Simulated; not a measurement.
# NaAs2O5: a trial structure relaxed, part 3 of 3

Where does this trial cell of NaAs2O5 go when cell and atoms are let free?

DFT PBE, scalar-relativistic, plane waves, PAW. The steps go on from the part before.

## 4. Full relaxation

The end of the coarse run is made exact in the group found at a tolerance of 0.06 Å and reduced to its primitive cell.

Contents of input.yaml:

```yaml
crystal:
  lattice:
    - [6.2996302537, 0.0, 0.0]
    - [-3.1498151269, 5.4556398342, 0.0]
    - [0.0, 0.0, 3.7185245619]
  atoms:
    - { symbol: Na, position: [0.0, 0.0, 0.0] }
    - { symbol: As, position: [0.3333333333, 0.6666666667, 0.5] }
    - { symbol: As, position: [0.6666666667, 0.3333333333, 0.5] }
    - { symbol: O, position: [0.3333333333, 0.6666666667, 0.0] }
    - { symbol: O, position: [0.0, 0.5, 0.5] }
    - { symbol: O, position: [0.5, 0.5, 0.5] }
    - { symbol: O, position: [0.5, 0.0, 0.5] }
    - { symbol: O, position: [0.6666666667, 0.3333333333, 0.0] }
basis:
  ecutwfc: 420
kpoints:
  mp_grid: { grid: [6, 6, 10] }
hamiltonian:
  xc: pbe
scf:
  occupations: { method: gaussian, width: 0.1 }
output:
  forces: true
  stress: true
  eigenvalues: true
  write_density: true
  write_potential: true
  elf: true
  volumetric_format: npy
relax:
  adjacent_minimum: "off"
  f_tol: 0.01
  max_steps: 80
  cell: { stress_tol: 0.05 }
```

The run is started by

```
$ dft run input.yaml --threads 1 --pin off --max-ram 2048MiB --backend cpu --events-out ev --progress --plain --runs-dir out
```

The program printed:

```text
Warning: RAYON_NUM_THREADS=1 ignored (pool sized by the plan → 1); use --threads N
Engine: dft, x86_64-unknown-linux-gnu
Pseudopotentials: kind: paw
Pseudopotential: Na, paw, valence charge 9, recommended cutoff 420 eV (normal), Na.paw
Pseudopotential: As, paw, valence charge 15, recommended cutoff 420 eV (normal), As.paw
Pseudopotential: O, paw, valence charge 6, recommended cutoff 420 eV (normal), O.paw
Functional definition: PBE
  parameter kappa = 0.804
  parameter beta = 0.06672455060314922
  exchange = pbe_x(kappa = kappa, mu = beta*pi^2/3)
  correlation = pbe_c(beta = beta)
Crystal: 8 atoms, lattice volume = 127.800 Å³
Basis set: ecut = 420 eV, 2485 PW (Γ), exchange–correlation on 90×90×50 points (8 copies of the dense FFT grid, shifted against one another)
Bands: 43, of which v1, the nominal top of the filled ones, is band 35 counted from 1 (34 counted from 0)
Symmetry: 24 space group operations
Space group: P6/mmm (ITA 191), of the structure as read, at distance tolerance 5.0e-5 Å
k-points: 42 of 360
Non-local potential: Na, projectors of the file, l = 0: 3, l = 1: 2, l = 2: 1
Non-local potential: As, projectors of the file, l = 0: 2, l = 1: 2, l = 2: 3, l = 3: 1
Non-local potential: O, projectors of the file, l = 0: 2, l = 1: 2, l = 2: 1
PAW form: soft (Blöchl's): semilocal exchange-correlation on the pseudo side does not see the compensation charge
PAW one-centre angular grid: Na, 110 points (default); XC on 64 Gauss nodes
PAW one-centre angular grid: As, 590 points (default); XC on 64 Gauss nodes
PAW one-centre angular grid: O, 110 points (default); XC on 64 Gauss nodes
Initial density: superposition of atomic densities (neutral atoms: chi_scale 0, normalization atom), corrected by the library's trained network
Initial wavefunctions: pseudopotential atomic-orbital guess
Functional: x = pbe(κ = 0.804, μ = 0.2195149727645171), c = pbe(β = 0.06672455060314922)
SCF iter   1: F=—  HF=-14029.979201 eV  |F-HF|=—  |Δ(HF+E_count)|=         —  Δρ=6.15e-3  dr2=6.45e-2  ethr=1.77e-3  ⟨swp⟩=5.4  Hψ=6951  notcnv=0  defer=14
preconditioner: auto → none  [metal: Δε(μ)=0.050 eV  Ē_g=15.336 eV  σ=0.100 eV  W_gap=0.27  n_scr=32 (ndim 8)  ℏωp=22.5 eV  f_vac=0.295  D(μ)=0.60/eV (n_scr^D=0)  sad-step TF]
SCF iter   2: F=—  HF=-14029.972764 eV  |F-HF|=—  |Δ(HF+E_count)|=   6.44e-3  Δρ=3.05e-3  dr2=3.04e-2  ethr=9.35e-5  ⟨swp⟩=1.7  Hψ=2216  notcnv=0  defer=42
SCF iter   3: F=—  HF=-14029.970032 eV  |F-HF|=—  |Δ(HF+E_count)|=   2.73e-3  Δρ=2.00e-3  dr2=9.31e-3  ethr=4.41e-5  ⟨swp⟩=2.1  Hψ=2427  notcnv=0  defer=42
SCF iter   4: F=—  HF=-14029.973339 eV  |F-HF|=—  |Δ(HF+E_count)|=   3.31e-3  Δρ=2.97e-3  dr2=1.05e-2  ethr=1.35e-5  ⟨swp⟩=2.0  Hψ=2650  notcnv=0  defer=42
SCF iter   5: F=—  HF=-14029.971164 eV  |F-HF|=—  |Δ(HF+E_count)|=   2.17e-3  Δρ=3.21e-4  dr2=8.38e-5  ethr=1.35e-5  ⟨swp⟩=2.0  Hψ=2400  notcnv=0  defer=42
SCF iter   6: F=—  HF=-14029.971359 eV  |F-HF|=—  |Δ(HF+E_count)|=   1.95e-4  Δρ=6.01e-5  dr2=2.65e-6  ethr=1.21e-7  ⟨swp⟩=2.3  Hψ=3216  notcnv=0  defer=111
SCF iter   7: F=—  HF=-14029.971364 eV  |F-HF|=—  |Δ(HF+E_count)|=   4.58e-6  Δρ=1.39e-5  dr2=1.31e-7  ethr=3.83e-9  ⟨swp⟩=2.4  Hψ=3000  notcnv=0  defer=111
SCF iter   8: F=-14029.971364 eV  HF=-14029.971364 eV  |F-HF|=7.56e-9  |Δ(HF+E_count)|=   3.28e-7  Δρ=1.71e-6  dr2=1.75e-9  ethr=1.45e-10  ⟨swp⟩=13.2  Hψ=11830  notcnv=0
SCF 1 converged in 8 iterations: F = -14029.971364 eV  dr2 = 1.75e-9
relax step   1: F+E_penalty+E_count = -14029.97136411 eV  Δ(F+E_penalty+E_count) = +0.000e0 eV  max|allowed force component| = 5.378e-17 eV/Å  Δτ_max = 0.0000 Å  P = +0.031 GPa  Ω = 127.800 Å³  (8 SCF iters, dr2 threshold 1.00e-7 eV, accepted)
Initial density: handed on by an earlier stage of this run
Initial wavefunctions: pseudopotential atomic-orbital guess (no wavefunctions were taken with the density)
iter 1 solved again at ethr=1.12e-8 eV; its pass at ethr=3.10e-3 eV (dr2=7.71e-6 eV) is discarded
SCF iter   1: F=—  HF=-14029.971241 eV  |F-HF|=—  |Δ(HF+E_count)|=         —  Δρ=2.10e-6  dr2=2.37e-9  ethr=1.12e-8  ⟨swp⟩=3.1  Hψ=12251  notcnv=0
preconditioner: auto → none  [metal: Δε(μ)=0.081 eV  Ē_g=15.330 eV  σ=0.100 eV  W_gap=0.41  n_scr=32 (ndim 8)  ℏωp=22.5 eV  f_vac=0.297  D(μ)=0.54/eV (n_scr^D=0)]
SCF iter   2: F=—  HF=-14029.971364 eV  |F-HF|=—  |Δ(HF+E_count)|=   1.23e-4  Δρ=1.29e-6  dr2=1.41e-9  ethr=3.44e-12  ⟨swp⟩=3.0  Hψ=3768  notcnv=0
SCF iter   3: F=—  HF=-14029.971364 eV  |F-HF|=—  |Δ(HF+E_count)|=   2.14e-9  Δρ=9.87e-7  dr2=9.95e-10  ethr=2.05e-12  ⟨swp⟩=2.0  Hψ=2675  notcnv=0
SCF iter   4: F=-14029.971364 eV  HF=-14029.971364 eV  |F-HF|=2.62e-10  |Δ(HF+E_count)|=  6.11e-10  Δρ=2.95e-7  dr2=6.59e-11  ethr=1.00e-12  ⟨swp⟩=5.2  Hψ=8596  notcnv=0
SCF 2 converged in 4 iterations: F = -14029.971364 eV  dr2 = 6.59e-11
relax step   2: F+E_penalty+E_count = -14029.97136411 eV  Δ(F+E_penalty+E_count) = -1.422e-9 eV  max|allowed force component| = 5.725e-17 eV/Å  Δτ_max = 0.0000 Å  P = +0.031 GPa  Ω = 127.800 Å³  stress off target by 3.51e-2 GPa  SCF on the basis re-selected at this cell (its energy is not comparable with the rows above)  (4 SCF iters)
basis re-selected at this cell: Δ(F+E_penalty+E_count) = -1.422e-9 eV, ΔP = +0.000 GPa vs the last step (what re-selecting the basis moved, of the pressure what is left beyond the Pulay correction that the steps carried, after the strain that the cell walked since its last selection, with what the two solves' SCF thresholds leave and, on support functions, any second-order correction that the steps lacked; it is no measure of the basis error at this ecutwfc). This SCF's stress stands 3.51e-2 GPa from its target on what of the cell is left free (relax.cell.stress_tol is 5.00e-2 GPa) and its largest allowed force component is 5.72e-17 eV/Å (relax.f_tol is 1.00e-2 eV/Å): within both
SCF converged after 4 iterations
Free energy (F): -14029.971364 eV
Harris-Foulkes:  -14029.971364 eV  (|F-HF|=2.62e-10)
Internal energy: -14029.968663 eV  (E = F + TS)
E sigma→0 (E₀):  -14029.970013 eV
Entropy (-TS):   -0.002702 eV (-0.338 meV/atom)
Fermi energy:    5.632369 eV
--- Per-component energies (eV) ---
  E_band       = -976.454914
  E_kinetic    = 1200.656094
  E_local      = -8765.738207  (includes V_loc(G=0)·N_el)
  E_nonlocal   = -974.380312
  E_hartree    = 4005.268565
  E_xc         = -562.042209
  E_vxc        = -674.319554  (∫ρ·V_xc dr)
  E_paw        = -4735.347885  (= ΣΔE_a)
  E_vpaw       = 226.777849  (= ΣTr[D̂ρ^β])
  E_aug_tail   = 0.012117  (compensation charges beyond the density's cutoff)
  E_ewald      = -4198.396827
  E_smearing   = -0.002702  (= −TS)
  E_closure    = -0.000000  (closes the sum)
  Σ components = -14029.971364   (vs F -14029.971364, Δ=0.00e0)
--- Forces (eV/Å), atoms counted from 1 ---
  atom   1  Na     0.00000000     0.00000000     0.00000000
  atom   2  As     0.00000000     0.00000000     0.00000000
  atom   3  As    -0.00000000    -0.00000000     0.00000000
  atom   4  O      0.00000000     0.00000000     0.00000000
  atom   5  O      0.00000000     0.00000000     0.00000000
  atom   6  O      0.00000000    -0.00000000     0.00000000
  atom   7  O     -0.00000000     0.00000000     0.00000000
  atom   8  O     -0.00000000    -0.00000000     0.00000000
  max |Σ_I F_I| component: 2.31e-17 eV/Å
--- Stress (GPa, compression-positive) ---
        0.028798      -0.000000       0.000000
       -0.000000       0.028798       0.000000
        0.000000       0.000000       0.035111
  P = ⅓ Tr σ = 0.0309 GPa (0.309 kbar)
--- Band table (eV; the first three rows and the last of 42) ---
  k-point 0: bands = ["-48.7884", "-32.1626", "-32.1626", "-32.1555", "-32.1555", "-32.1114", "-32.1054", "-32.0508", "-32.0508", "-32.0490", "-32.0490", "-20.7394", "-20.6574", "-20.6574", "-15.7980", "-13.6210", "-13.6210", "-13.5904", "-11.5982", "-5.8260", "-2.9397", "-2.9397", "-2.7726", "-2.0799", "1.4598", "1.4657", "1.4657", "2.6111", "2.6266", "2.6266", "2.6709", "2.6709", "3.6886", "3.9588", "3.9588", "6.0661", "9.3593", "9.8116", "9.8116", "11.2392", "11.2392", "13.9049", "15.2394"]
  k-point 1: bands = ["-48.7884", "-32.1626", "-32.1626", "-32.1555", "-32.1555", "-32.1104", "-32.1044", "-32.0510", "-32.0510", "-32.0492", "-32.0492", "-20.7409", "-20.6573", "-20.6573", "-15.7454", "-13.6158", "-13.6158", "-13.5316", "-11.7047", "-6.3082", "-2.9111", "-2.9111", "-2.8898", "-1.5112", "1.4792", "1.4792", "1.6412", "2.1266", "2.1266", "2.6151", "3.1982", "3.1982", "3.8343", "3.8861", "3.8861", "6.1939", "9.3969", "9.7001", "9.7001", "11.2831", "11.2831", "13.5904", "15.2084"]
  k-point 2: bands = ["-48.7882", "-32.1626", "-32.1626", "-32.1555", "-32.1555", "-32.1078", "-32.1017", "-32.0515", "-32.0515", "-32.0496", "-32.0496", "-20.7450", "-20.6569", "-20.6569", "-15.5952", "-13.6021", "-13.6021", "-13.3640", "-11.9944", "-7.2579", "-3.1321", "-2.8334", "-2.8334", "-0.3245", "1.5159", "1.5159", "1.6668", "1.6668", "1.8998", "2.6268", "3.6933", "3.6933", "3.7454", "3.7454", "4.4292", "6.5641", "9.3956", "9.3956", "9.5218", "11.4153", "11.4153", "12.5978", "14.4385"]
  k-point 41: bands = ["-48.7878", "-32.1645", "-32.1592", "-32.1592", "-32.1535", "-32.0976", "-32.0976", "-32.0527", "-32.0517", "-32.0517", "-32.0507", "-20.7556", "-20.6559", "-20.6559", "-14.4511", "-14.4511", "-13.5711", "-12.8309", "-12.8309", "-7.0276", "-7.0276", "-2.3855", "0.5822", "0.5822", "0.9194", "0.9572", "1.3341", "1.3341", "2.1097", "2.1097", "3.2958", "4.0438", "4.0438", "4.7002", "8.1835", "8.1835", "9.1908", "9.3322", "11.1688", "11.5349", "11.6072", "11.6072", "11.9859"]
--- Relaxed structure (1 steps of the walk, 1 accepted, 1 SCFs on fresh bases) ---
  F+E_penalty+E_count = -14029.97136411 eV   max|allowed force component| = 5.725e-17 eV/Å   (the final SCF, on the basis selected at the relaxed cell)
  cell:  # Å, volume = 127.8002 Å³
    - [6.299630253727015, 2.886737867820255e-11, 0.0]
    - [-3.149815126888508, 5.455639834162171, 0.0]
    - [0.0, 0.0, 3.7185245619]
  atoms:
    - { symbol: Na, position: [0.0, 0.0, 0.0] }
    - { symbol: As, position: [0.3333333333333333, 0.6666666666666669, 0.5] }
    - { symbol: As, position: [0.6666666666666667, 0.3333333333333333, 0.5] }
    - { symbol: O, position: [0.3333333333333333, 0.6666666666666669, 0.0] }
    - { symbol: O, position: [0.0, 0.5, 0.5] }
    - { symbol: O, position: [0.5, 0.5000000000000001, 0.5] }
    - { symbol: O, position: [0.5, 0.0, 0.5] }
    - { symbol: O, position: [0.6666666666666667, 0.3333333333333333, 0.0] }
```

It took 23 s on 1 thread of Intel Xeon Platinum 8375C at 2.90GHz (Ice Lake), shared host; peak memory 0.55 GiB.

The steps of the relaxation:

```
step  energy from step 1 (eV/cell)  largest force component (eV/Å)  pressure (GPa)  volume (Å³)
   1                        0.0000                          0.0000            0.03       127.80
   2                        0.0000                          0.0000            0.03       127.80
```

Step 1 is the start. Step 2 repeats the geometry before it on a plane-wave basis chosen anew for that cell, so its energy need not be comparable with the rows above.

|  | before | after | change |
| --- | --- | --- | --- |
| a (Å) | 6.300 | 6.300 | 0.0 % |
| b (Å) | 6.300 | 6.300 | 0.0 % |
| c (Å) | 3.719 | 3.719 | 0.0 % |
| volume (Å³/atom) | 15.98 | 15.98 | 0.0 % |
| shortest distance (Å) | 1.819 | 1.819 | 0.0 % |
| space group (0.01 Å) | P6/mmm | P6/mmm | same |

Forces and stress were held to the start's 24 operations: a distortion of lower symmetry was not tested.

Density in a lattice plane of the grid's cell (edges 6.30 and 6.30 Å, at 0.500 of the third edge), which holds As and O.

Ten even steps from '0' (0.00 e/Å³) to '9' (26.98 e/Å³):
```
000000000011110000000000
000000000000000000000000
000000000000000000000000
000000000000000000000000
000000001210000000000000
000000038720000000000000
000000279510000000000000
000000243100000000000000
211000000001121000000001
220000000002220000000002
210000000012110000000011
000000000000000134200000
000000000000001597200000
000000000000002783000000
000000000000001210000000
000000000000000000000000
000000000000000000000000
000000000000000000000000
000000000001111000000000
000000000012221000000000
```
Columns run along the first of these edges and rows up along the second, over one cell in 24 and 20 even steps from the bottom left corner. Atoms in the plane (fractional): As at (0.33, 0.67), As at (0.67, 0.33), O at (0.00, 0.50), O at (0.50, 0.50), O at (0.50, 0.00).

ELF in the same plane.

Ten even steps from '0' (0.00) to '9' (0.83):
```
000001258997799752100000
000001247888886310000000
000000235676542100000000
000001345555431100100000
222223554345532222210001
565444532235444565210013
888755423245578875210136
999865323567899984211369
778865555578779963333589
368754545786368754545786
798533336997787555556887
996311248999876532356899
863101257887554232455788
531001256544453223544456
210001222223554345532222
000000100113455554310000
000000000124567653200000
000000001368888874210000
000000125799779985210000
000000257997379975200000
```
Columns run along the first of these edges and rows up along the second, over one cell in 24 and 20 even steps from the bottom left corner. Atoms in the plane (fractional): As at (0.33, 0.67), As at (0.67, 0.33), O at (0.00, 0.50), O at (0.50, 0.50), O at (0.50, 0.00).

Both are smooth fields of the valence electrons: close to the nuclei they are not physical.

Maxima of ELF outside the ion cores: 0.87 beside O, off the lines to its neighbours, 0.7 Å from O; 0.49 in the shell around As, 0.8 Å from As.

## 5. Outcome

The summary covers parts 1 to 3. Changes of volume or cell count from the first structure of part 1.

| quantity | value |
| --- | --- |
| symmetry at the end (tolerance 0.05 Å) | space group P6/mmm (No. 191) |
| conventional cell | a = 6.300 Å, b = 6.300 Å, c = 3.719 Å, α = 90.00°, β = 90.00°, γ = 120.00° |
| volume | 15.98 Å³/atom |
| energy over the elements (uncorrected; H, N, O, F and Cl as molecules) | -0.81 eV/atom |
| gap on the mesh | none (metal) |

What this shows: The space group P6/mmm (No. 191) is kept, and the volume per atom grows by 15.2 % from the first guess. A negative formation energy is needed for stability but isn't enough; other structures and compounds were not set against it here. No finished test with a distortion of lower symmetry is shown, so the end may be a saddle point. The final runs have no spin polarisation, so no magnetic state was tried and one may lie lower.
